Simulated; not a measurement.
# Si: a two-dimensional strain map, part 2 of 2

This session takes Si and sets out to map the energy over biaxial and axial strain.

DFT r2SCAN, scalar-relativistic, plane waves, PAW. Earlier steps stand in the parts before.

## Step 18: Point p = 0.000, q = 0.040

input.yaml

```yaml
crystal:
  lattice:
    - [0.0, 2.7221053414, 2.8309895551]
    - [2.7221053414, 0.0, 2.8309895551]
    - [2.7221053414, 2.7221053414, 0.0]
  atoms:
    - { symbol: Si, position: [0.5, 0.5, 0.5] }
    - { symbol: Si, position: [0.75, 0.75, 0.75] }
basis:
  ecutwfc: 500
kpoints:
  mp_grid: { grid: [8, 8, 8] }
hamiltonian:
  xc: r2scan
scf:
  occupations: { method: gaussian, width: 0.05 }
output:
  forces: true
  stress: true
  eigenvalues: true
```

Launch:

```sh
dft run input.yaml --threads 2 --pin off --max-ram 5120MiB --backend cpu --events-out ev --progress --plain --runs-dir out
```

The program printed, cut to the lines that bear on the results:

```text
[...]
SCF converged after 6 iterations
Free energy (F): -1278.097199 eV
[...]
E sigma→0 (E₀):  -1278.097199 eV
Fermi energy:    6.099617 eV
[...]
--- Forces (eV/Å), atoms counted from 1 ---
  atom   1  Si    -0.00000000    -0.00000000     0.00000000
  atom   2  Si     0.00000000     0.00000000     0.00000000
[...]
--- Stress (GPa, compression-positive) ---
       -2.071373       0.000000       0.000000
        0.000000      -2.071373       0.000000
        0.000000       0.000000      -6.446773
  P = ⅓ Tr σ = -3.5298 GPa (-35.298 kbar)
--- Band table (eV; the first three rows and the last of 59) ---
  k-point 0: bands = ["-6.5348", "5.4730", "5.7762", "5.7762", "8.3492", "8.3492", "8.5088", "9.0621"]
[...]
```

It took 1.5 s on 2 threads of Arm Neoverse V2, shared host; peak memory 0.41 GiB.

## Step 19: p = 0.040, q = -0.080

Changes to input.yaml since step 18:

```diff
@@ -2,5 +2,5 @@
   lattice:
-    - [0.0, 2.7221053414, 2.8309895551]
-    - [2.7221053414, 0.0, 2.8309895551]
-    - [2.7221053414, 2.7221053414, 0.0]
+    - [0.0, 2.8309895551, 2.5043369141]
+    - [2.8309895551, 0.0, 2.5043369141]
+    - [2.8309895551, 2.8309895551, 0.0]
   atoms:
```

Launch:

```sh
dft run input.yaml --threads 2 --pin off --max-ram 5120MiB --backend cpu --events-out ev --progress --plain --runs-dir out
```

The program printed, cut to the lines that bear on the results:

```text
[...]
SCF converged after 6 iterations
Free energy (F): -1278.015669 eV
[...]
E sigma→0 (E₀):  -1278.015552 eV
Entropy (-TS):   -0.000233 eV (-0.117 meV/atom)
Fermi energy:    6.256587 eV
[...]
--- Forces (eV/Å), atoms counted from 1 ---
  atom   1  Si    -0.00000000     0.00000000     0.00000000
  atom   2  Si     0.00000000     0.00000000    -0.00000000
[...]
--- Stress (GPa, compression-positive) ---
       -3.432114       0.000000      -0.000000
        0.000000      -3.432114      -0.000000
       -0.000000      -0.000000       6.700725
  P = ⅓ Tr σ = -0.0545 GPa (-0.545 kbar)
--- Band table (eV; the first three rows and the last of 59) ---
  k-point 0: bands = ["-6.3679", "5.8910", "5.8910", "6.6959", "8.6234", "9.1359", "9.1359", "9.9260"]
[...]
```

Wall time 1.4 s (2 threads of Arm Neoverse V2, shared host); peak memory 0.4 GiB.

## Step 20: At p = 0.040, q = 0.000

Changes to input.yaml since step 19:

```diff
@@ -2,4 +2,4 @@
   lattice:
-    - [0.0, 2.8309895551, 2.5043369141]
-    - [2.8309895551, 0.0, 2.5043369141]
+    - [0.0, 2.8309895551, 2.7221053414]
+    - [2.8309895551, 0.0, 2.7221053414]
     - [2.8309895551, 2.8309895551, 0.0]
```

Launch:

```sh
dft run input.yaml --threads 2 --pin off --max-ram 5120MiB --backend cpu --events-out ev --progress --plain --runs-dir out
```

The program printed, cut to the lines that bear on the results:

```text
Warning: RAYON_NUM_THREADS=2 ignored (pool sized by the plan → 2); use --threads N
[...]
[... 3 set-up lines as earlier in the session ...]
[...]
Crystal: 2 atoms, lattice volume = 43.633 Å³
Basis set: ecut = 500 eV, 1097 PW (Γ), exchange–correlation on 120×120×120 points (64 copies of the dense FFT grid, shifted against one another)
[...]
--- Forces (eV/Å), atoms counted from 1 ---
  atom   1  Si    -0.00000000    -0.00000000     0.00000000
  atom   2  Si     0.00000000    -0.00000000    -0.00000000
[...]
--- Stress (GPa, compression-positive) ---
       -7.737370       0.000000      -0.000000
        0.000000      -7.737370      -0.000000
       -0.000000      -0.000000      -3.906735
  P = ⅓ Tr σ = -6.4605 GPa (-64.605 kbar)
--- Band table (eV; the first three rows and the last of 59) ---
  k-point 0: bands = ["-6.6617", "5.1933", "5.1933", "5.4646", "7.8801", "8.0467", "8.0467", "8.2139"]
[...]
```

Run time: 1.5 s. Hardware: 2 threads of Arm Neoverse V2, shared host; peak memory 0.41 GiB.

## Step 21: Point p = 0.040, q = 0.080

Changes to input.yaml since step 20:

```diff
@@ -2,4 +2,4 @@
   lattice:
-    - [0.0, 2.8309895551, 2.7221053414]
-    - [2.8309895551, 0.0, 2.7221053414]
+    - [0.0, 2.8309895551, 2.9398737687]
+    - [2.8309895551, 0.0, 2.9398737687]
     - [2.8309895551, 2.8309895551, 0.0]
```

Launch:

```sh
dft run input.yaml --threads 2 --pin off --max-ram 5120MiB --backend cpu --events-out ev --progress --plain --runs-dir out
```

The program printed, cut to the lines that bear on the results:

```text
[...]
SCF converged after 6 iterations
Free energy (F): -1277.853984 eV
[...]
E sigma→0 (E₀):  -1277.853984 eV
Fermi energy:    5.054577 eV
[...]
--- Forces (eV/Å), atoms counted from 1 ---
  atom   1  Si    -0.00000000    -0.00000000     0.00000000
  atom   2  Si     0.00000000    -0.00000000    -0.00000000
[...]
--- Stress (GPa, compression-positive) ---
       -9.471713       0.000000      -0.000000
        0.000000      -9.471713      -0.000000
       -0.000000      -0.000000     -13.375304
  P = ⅓ Tr σ = -10.7729 GPa (-107.729 kbar)
--- Band table (eV; the first three rows and the last of 59) ---
  k-point 0: bands = ["-6.8976", "4.3740", "4.6473", "4.6473", "6.6193", "7.1641", "7.1641", "7.3257"]
[...]
```

Run time: 1.7 s. Hardware: 2 threads of Arm Neoverse V2, shared host; peak memory 0.41 GiB.

## Step 22: p = 0.080, q = -0.040

Changes to input.yaml since step 21:

```diff
@@ -2,5 +2,5 @@
   lattice:
-    - [0.0, 2.8309895551, 2.9398737687]
-    - [2.8309895551, 0.0, 2.9398737687]
-    - [2.8309895551, 2.8309895551, 0.0]
+    - [0.0, 2.9398737687, 2.6132211277]
+    - [2.9398737687, 0.0, 2.6132211277]
+    - [2.9398737687, 2.9398737687, 0.0]
   atoms:
```

Launch:

```sh
dft run input.yaml --threads 2 --pin off --max-ram 5120MiB --backend cpu --events-out ev --progress --plain --runs-dir out
```

The program printed, cut to the lines that bear on the results:

```text
[...]
SCF converged after 6 iterations
Free energy (F): -1277.869799 eV
[...]
E sigma→0 (E₀):  -1277.869744 eV
Entropy (-TS):   -0.000110 eV (-0.055 meV/atom)
Fermi energy:    5.236022 eV
[...]
--- Forces (eV/Å), atoms counted from 1 ---
  atom   1  Si    -0.00000000     0.00000000     0.00000000
  atom   2  Si     0.00000000     0.00000000    -0.00000000
[...]
--- Stress (GPa, compression-positive) ---
      -12.101256       0.000000      -0.000000
        0.000000     -12.101256      -0.000000
       -0.000000      -0.000000      -2.281966
  P = ⅓ Tr σ = -8.8282 GPa (-88.282 kbar)
--- Band table (eV; the first three rows and the last of 59) ---
  k-point 0: bands = ["-6.7510", "4.7270", "4.7270", "5.4630", "7.3643", "7.3704", "7.8795", "7.8795"]
[...]
```

Run time: 1.7 s. Hardware: 2 threads of Arm Neoverse V2, shared host; peak memory 0.42 GiB.

## Step 23: p = 0.080, q = 0.040

Changes to input.yaml since step 22:

```diff
@@ -2,4 +2,4 @@
   lattice:
-    - [0.0, 2.9398737687, 2.6132211277]
-    - [2.9398737687, 0.0, 2.6132211277]
+    - [0.0, 2.9398737687, 2.8309895551]
+    - [2.9398737687, 0.0, 2.8309895551]
     - [2.9398737687, 2.9398737687, 0.0]
@@ -20 +20,5 @@
   eigenvalues: true
+  write_density: true
+  write_potential: true
+  elf: true
+  volumetric_format: npy
```

Launch:

```sh
dft run input.yaml --threads 2 --pin off --max-ram 5120MiB --backend cpu --events-out ev --progress --plain --runs-dir out
```

The program printed, cut to the lines that bear on the results:

```text
Warning: RAYON_NUM_THREADS=2 ignored (pool sized by the plan → 2); use --threads N
[...]
[... 3 set-up lines as earlier in the session ...]
[...]
Crystal: 2 atoms, lattice volume = 48.936 Å³
Basis set: ecut = 500 eV, 1235 PW (Γ), exchange–correlation on 120×120×128 points (64 copies of the dense FFT grid, shifted against one another)
[...]
--- Forces (eV/Å), atoms counted from 1 ---
  atom   1  Si     0.00000000    -0.00000000     0.00000000
  atom   2  Si     0.00000000    -0.00000000     0.00000000
[...]
--- Stress (GPa, compression-positive) ---
      -13.437130       0.000000       0.000000
        0.000000     -13.437130       0.000000
        0.000000       0.000000     -10.010019
  P = ⅓ Tr σ = -12.2948 GPa (-122.948 kbar)
--- Band table (eV; the first three rows and the last of 59) ---
  k-point 0: bands = ["-7.0072", "4.1362", "4.1362", "4.3824", "5.8785", "6.7446", "6.9108", "6.9108"]
[...]
```

It took 2.5 s on 2 threads of Arm Neoverse V2, shared host; peak memory 0.44 GiB.

The maps below are laid out on this run's own conventional cell (a, b, c = 4.158, 4.158, 5.662 Å).

Density in a lattice plane of the grid's cell (edges 4.16 and 5.66 Å, at 0.000 of the third edge), which holds Si.

Ten even steps from '0' (0.01 e/Å³) to '9' (0.49 e/Å³):
```
000000001110000000
000000000000000000
000000000000000000
110000000000000001
221100000000000112
443210000000001234
665321000000012356
556532100000123565
224653211111235642
014775432223457741
236997654445679963
568999877677899986
677899986568999877
445679963236997654
223457741014775432
111235642224653211
000123555555532100
000012356665321000
000001234443210000
000000112221100000
```
Columns run along the first of these edges and rows up along the second, over one cell in 18 and 20 even steps from the bottom left corner. Atoms in the plane (fractional): Si at (0.00, 0.50), Si at (0.50, 0.25).

ELF in the same plane.

Values, 12 rows by 8 columns:
```
0.02 0.02 0.03 0.08 0.12 0.08 0.03 0.02
0.12 0.08 0.03 0.02 0.02 0.02 0.03 0.08
0.47 0.34 0.11 0.02 0.01 0.02 0.11 0.34
0.67 0.58 0.31 0.07 0.02 0.07 0.31 0.58
0.34 0.41 0.51 0.28 0.12 0.28 0.51 0.41
0.63 0.43 0.81 0.67 0.47 0.67 0.81 0.43
0.34 0.81 0.94 0.87 0.67 0.87 0.94 0.81
0.67 0.87 0.94 0.81 0.34 0.81 0.94 0.87
0.47 0.67 0.81 0.43 0.64 0.43 0.81 0.67
0.12 0.28 0.51 0.41 0.33 0.41 0.51 0.28
0.02 0.07 0.31 0.58 0.67 0.58 0.31 0.07
0.01 0.02 0.11 0.34 0.47 0.34 0.11 0.02
```
Columns run along the first of these edges and rows up along the second, over one cell in 8 and 12 even steps from the bottom left corner. Atoms in the plane (fractional): Si at (0.00, 0.50), Si at (0.50, 0.25).

Both are smooth fields of the valence electrons: close to the nuclei they are not physical.

The highest ELF values outside the cores: 0.95 on the Si–Si line, 1.1 Å from Si.

## Step 24: Point p = -0.040, q = -0.040

input.yaml

```yaml
crystal:
  lattice:
    - [0.0, 2.6132211277, 2.6132211277]
    - [2.6132211277, 0.0, 2.6132211277]
    - [2.6132211277, 2.6132211277, 0.0]
  atoms:
    - { symbol: Si, position: [0.5, 0.5, 0.5] }
    - { symbol: Si, position: [0.75, 0.75, 0.75] }
basis:
  ecutwfc: 500
kpoints:
  mp_grid: { grid: [8, 8, 8] }
hamiltonian:
  xc: r2scan
scf:
  occupations: { method: gaussian, width: 0.05 }
output:
  forces: true
  stress: true
  eigenvalues: true
```

Launch:

```sh
dft run input.yaml --threads 2 --pin off --max-ram 5120MiB --backend cpu --events-out ev --progress --plain --runs-dir out
```

The program printed, cut to the lines that bear on the results:

```text
[...]
SCF converged after 6 iterations
Free energy (F): -1277.929625 eV
[...]
E sigma→0 (E₀):  -1277.929625 eV
Fermi energy:    7.738048 eV
[...]
--- Forces (eV/Å), atoms counted from 1 ---
  atom   1  Si     0.00000000    -0.00000000    -0.00000000
  atom   2  Si     0.00000000     0.00000000     0.00000000
[...]
--- Stress (GPa, compression-positive) ---
       15.317358      -0.000000      -0.000000
       -0.000000      15.317358      -0.000000
        0.000000      -0.000000      15.317358
  P = ⅓ Tr σ = 15.3174 GPa (153.174 kbar)
--- Band table (eV; the first three rows and the last of 29) ---
  k-point 0: bands = ["-5.9611", "7.4420", "7.4420", "7.4420", "10.2220", "10.2220", "10.2220", "12.8880"]
[...]
```

It took 0.82 s on 2 threads of Arm Neoverse V2, shared host; peak memory 0.34 GiB.

## Step 25: Point p = -0.040, q = 0.040

Changes to input.yaml since step 24:

```diff
@@ -2,4 +2,4 @@
   lattice:
-    - [0.0, 2.6132211277, 2.6132211277]
-    - [2.6132211277, 0.0, 2.6132211277]
+    - [0.0, 2.6132211277, 2.8309895551]
+    - [2.6132211277, 0.0, 2.8309895551]
     - [2.6132211277, 2.6132211277, 0.0]
@@ -20 +20,5 @@
   eigenvalues: true
+  write_density: true
+  write_potential: true
+  elf: true
+  volumetric_format: npy
```

Launch:

```sh
dft run input.yaml --threads 2 --pin off --max-ram 5120MiB --backend cpu --events-out ev --progress --plain --runs-dir out
```

The program printed, cut to the lines that bear on the results:

```text
[...]
SCF converged after 6 iterations
Free energy (F): -1278.047287 eV
[...]
E sigma→0 (E₀):  -1278.047287 eV
Entropy (-TS):   -0.000000 eV (-0.000 meV/atom)
Fermi energy:    6.906424 eV
[...]
--- Forces (eV/Å), atoms counted from 1 ---
  atom   1  Si    -0.00000000    -0.00000000     0.00000000
  atom   2  Si     0.00000000     0.00000000     0.00000000
[...]
--- Stress (GPa, compression-positive) ---
        7.522970       0.000000       0.000000
        0.000000       7.522970       0.000000
        0.000000       0.000000      -2.194541
  P = ⅓ Tr σ = 4.2838 GPa (42.838 kbar)
--- Band table (eV; the first three rows and the last of 59) ---
  k-point 0: bands = ["-6.2473", "6.0970", "6.7743", "6.7743", "9.2288", "9.2288", "9.5329", "10.8234"]
[...]
```

Wall time 1.9 s (2 threads of Arm Neoverse V2, shared host); peak memory 0.39 GiB.

Axes a, b and c in the maps are those of this run's conventional cell (a, b, c = 3.696, 3.696, 5.662 Å).

Density in a lattice plane of the grid's cell (edges 3.70 and 5.66 Å, at 0.000 of the third edge), which holds Si.

Ten even steps from ' ' (0.02 e/Å³) to '@' (0.59 e/Å³):
```
              ......            
                                
                                
....                          ..
::::....                  ....::
====--::..              ..::--==
**++==--::..          ..::--==++
++++++==--::..      ..::--==++++
..::--++==--::......::--==++--::
  ..--****==--::::::--==****--..
..--**%%%%##++======++##%%%%**--
++**%%@@@@@@%%******%%@@@@@@%%**
****##@@@@@@%%**==**%%@@@@@@##**
====++##%%%%**::..::**%%%%##++==
::::--==****--..  ..--****==--::
....::--====--::..::--====--::..
    ..::--==++++==++++==--::..  
      ..::--==++**++==--::..    
        ..::--======--::..      
          ....::::::....        
```
Columns run along the first of these edges and rows up along the second, over one cell in 16 and 20 even steps from the bottom left corner. Atoms in the plane (fractional): Si at (0.00, 0.50), Si at (0.50, 0.25).

ELF in the same plane.

Ten even steps from ' ' (0.01) to '@' (0.96):
```
            ....::....          
                                
                                
::....                      ....
====--::..              ..::--==
****++==::..          ..::==++**
****++==--::..      ..::--==++**
----======--::..  ..::--======--
--::::==++++==::::::==++++==::::
**----**%%%%**++==++**%%%%**----
----**%%@@@@%%##**##%%@@@@%%**--
--++%%@@@@@@@@##**##@@@@@@@@%%++
**##@@@@@@@@%%++--++%%@@@@@@@@##
**##%%@@@@%%**--::--**%%@@@@%%##
==++**##%%**----++----**%%##**++
::::==++++==::..::..::==++++==::
  ..::--======------======--::..
    ..::--==++******++==--::..  
      ..::==++++**++++==::..    
        ..::--======--::..      
```
Columns run along the first of these edges and rows up along the second, over one cell in 16 and 20 even steps from the bottom left corner. Atoms in the plane (fractional): Si at (0.00, 0.50), Si at (0.50, 0.25).

Both are smooth fields of the valence electrons: close to the nuclei they are not physical.

Maxima of ELF outside the ion cores: 0.96 on the Si–Si line, 1.1 Å from Si.

## Step 26: p = 0.040, q = -0.040

input.yaml

```yaml
crystal:
  lattice:
    - [0.0, 2.8309895551, 2.6132211277]
    - [2.8309895551, 0.0, 2.6132211277]
    - [2.8309895551, 2.8309895551, 0.0]
  atoms:
    - { symbol: Si, position: [0.5, 0.5, 0.5] }
    - { symbol: Si, position: [0.75, 0.75, 0.75] }
basis:
  ecutwfc: 500
kpoints:
  mp_grid: { grid: [8, 8, 8] }
hamiltonian:
  xc: r2scan
scf:
  occupations: { method: gaussian, width: 0.05 }
output:
  forces: true
  stress: true
  eigenvalues: true
```

Launch:

```sh
dft run input.yaml --threads 2 --pin off --max-ram 5120MiB --backend cpu --events-out ev --progress --plain --runs-dir out
```

The program printed, cut to the lines that bear on the results:

```text
[...]
SCF converged after 6 iterations
Free energy (F): -1278.059385 eV
[...]
E sigma→0 (E₀):  -1278.059310 eV
Entropy (-TS):   -0.000150 eV (-0.075 meV/atom)
Fermi energy:    6.050658 eV
[...]
--- Forces (eV/Å), atoms counted from 1 ---
  atom   1  Si    -0.00000000     0.00000000     0.00000000
  atom   2  Si     0.00000000    -0.00000000    -0.00000000
[...]
--- Stress (GPa, compression-positive) ---
       -5.966197       0.000000      -0.000000
        0.000000      -5.966197      -0.000000
       -0.000000      -0.000000       1.312257
  P = ⅓ Tr σ = -3.5400 GPa (-35.400 kbar)
--- Band table (eV; the first three rows and the last of 59) ---
  k-point 0: bands = ["-6.5226", "5.5208", "5.5208", "6.0604", "8.2236", "8.5614", "8.5614", "9.0511"]
[...]
```

It took 1.7 s on 2 threads of Arm Neoverse V2, shared host; peak memory 0.41 GiB.

## Step 27: p = 0.040, q = 0.040

Changes to input.yaml since step 26:

```diff
@@ -2,4 +2,4 @@
   lattice:
-    - [0.0, 2.8309895551, 2.6132211277]
-    - [2.8309895551, 0.0, 2.6132211277]
+    - [0.0, 2.8309895551, 2.8309895551]
+    - [2.8309895551, 0.0, 2.8309895551]
     - [2.8309895551, 2.8309895551, 0.0]
```

Launch:

```sh
dft run input.yaml --threads 2 --pin off --max-ram 5120MiB --backend cpu --events-out ev --progress --plain --runs-dir out
```

The program printed, cut to the lines that bear on the results:

```text
[...]
SCF converged after 6 iterations
Free energy (F): -1277.975514 eV
[...]
E sigma→0 (E₀):  -1277.975514 eV
Fermi energy:    5.388963 eV
[...]
--- Forces (eV/Å), atoms counted from 1 ---
  atom   1  Si    -0.00000000     0.00000000    -0.00000000
  atom   2  Si    -0.00000000     0.00000000    -0.00000000
[...]
--- Stress (GPa, compression-positive) ---
       -8.859926       0.000000      -0.000000
       -0.000000      -8.859926      -0.000000
       -0.000000      -0.000000      -8.859926
  P = ⅓ Tr σ = -8.8599 GPa (-88.599 kbar)
--- Band table (eV; the first three rows and the last of 29) ---
  k-point 0: bands = ["-6.7865", "4.9033", "4.9033", "4.9033", "7.4050", "7.5831", "7.5831", "7.5831"]
[...]
```

Wall time 0.95 s (2 threads of Arm Neoverse V2, shared host); peak memory 0.38 GiB.

## Step 28: Results of the scan

Energy above the undisturbed cell in meV/atom; points alike by symmetry are filled in, and a dash was not computed:

```
 p \ q  -0.080  -0.040  0.000  0.040  0.080
-0.080   456.1   311.6  219.4  175.4  175.2
-0.040   193.4   100.2   50.5   41.4   69.7
 0.000    70.2    17.4    0.0   16.4   64.0
 0.040    57.2    35.3   42.3   77.3  138.0
 0.080   128.8   130.1  155.2  203.0  272.2
```

Pressure in GPa:

```csv
p \ q,-0.080,-0.040,0.000,0.040,0.080
-0.080,40.3,30.6,22.3,15.2,9.2
-0.040,22.3,15.3,9.3,4.3,0.1
0.000,9.3,4.3,0.0,-3.5,-6.4
0.040,-0.1,-3.5,-6.5,-8.9,-10.8
0.080,-6.5,-8.8,-10.7,-12.3,-13.5
```

Gap on the mesh in eV:

| p \ q | -0.080 | -0.040 | 0.000 | 0.040 | 0.080 |
| --- | --- | --- | --- | --- | --- |
| -0.080 | 0.31 | 0.15 | 0.00 | 0.00 | 0.00 |
| -0.040 | 0.00 | 0.59 | 0.43 | 0.27 | 0.11 |
| 0.000 | 0.00 | 0.28 | 0.81 | 0.65 | 0.49 |
| 0.040 | 0.00 | 0.00 | 0.50 | 0.97 | 0.82 |
| 0.080 | 0.00 | 0.00 | 0.24 | 0.67 | 0.99 |

Where the gap reads zero, the mesh chosen for the insulator is on the coarse side.

## Step 29: Summary of results

What follows sums up all 2 parts.

```
                         quantity                                        value
                    highest point  456.1 meV/atom at (p, q) = (-0.080, -0.080)
lowest point away from the origin              16.4 meV/atom at (0.000, 0.040)
```

In words: No computed point lies below the origin. At |p| = |q| = 0.080, points where p and q have the same sign cost 364.2 meV/atom on average, those of opposite sign 152.0: stretching in the plane is cheaper with a contraction along z. The gap on the mesh runs from 0.00 to 0.99 eV over the map.
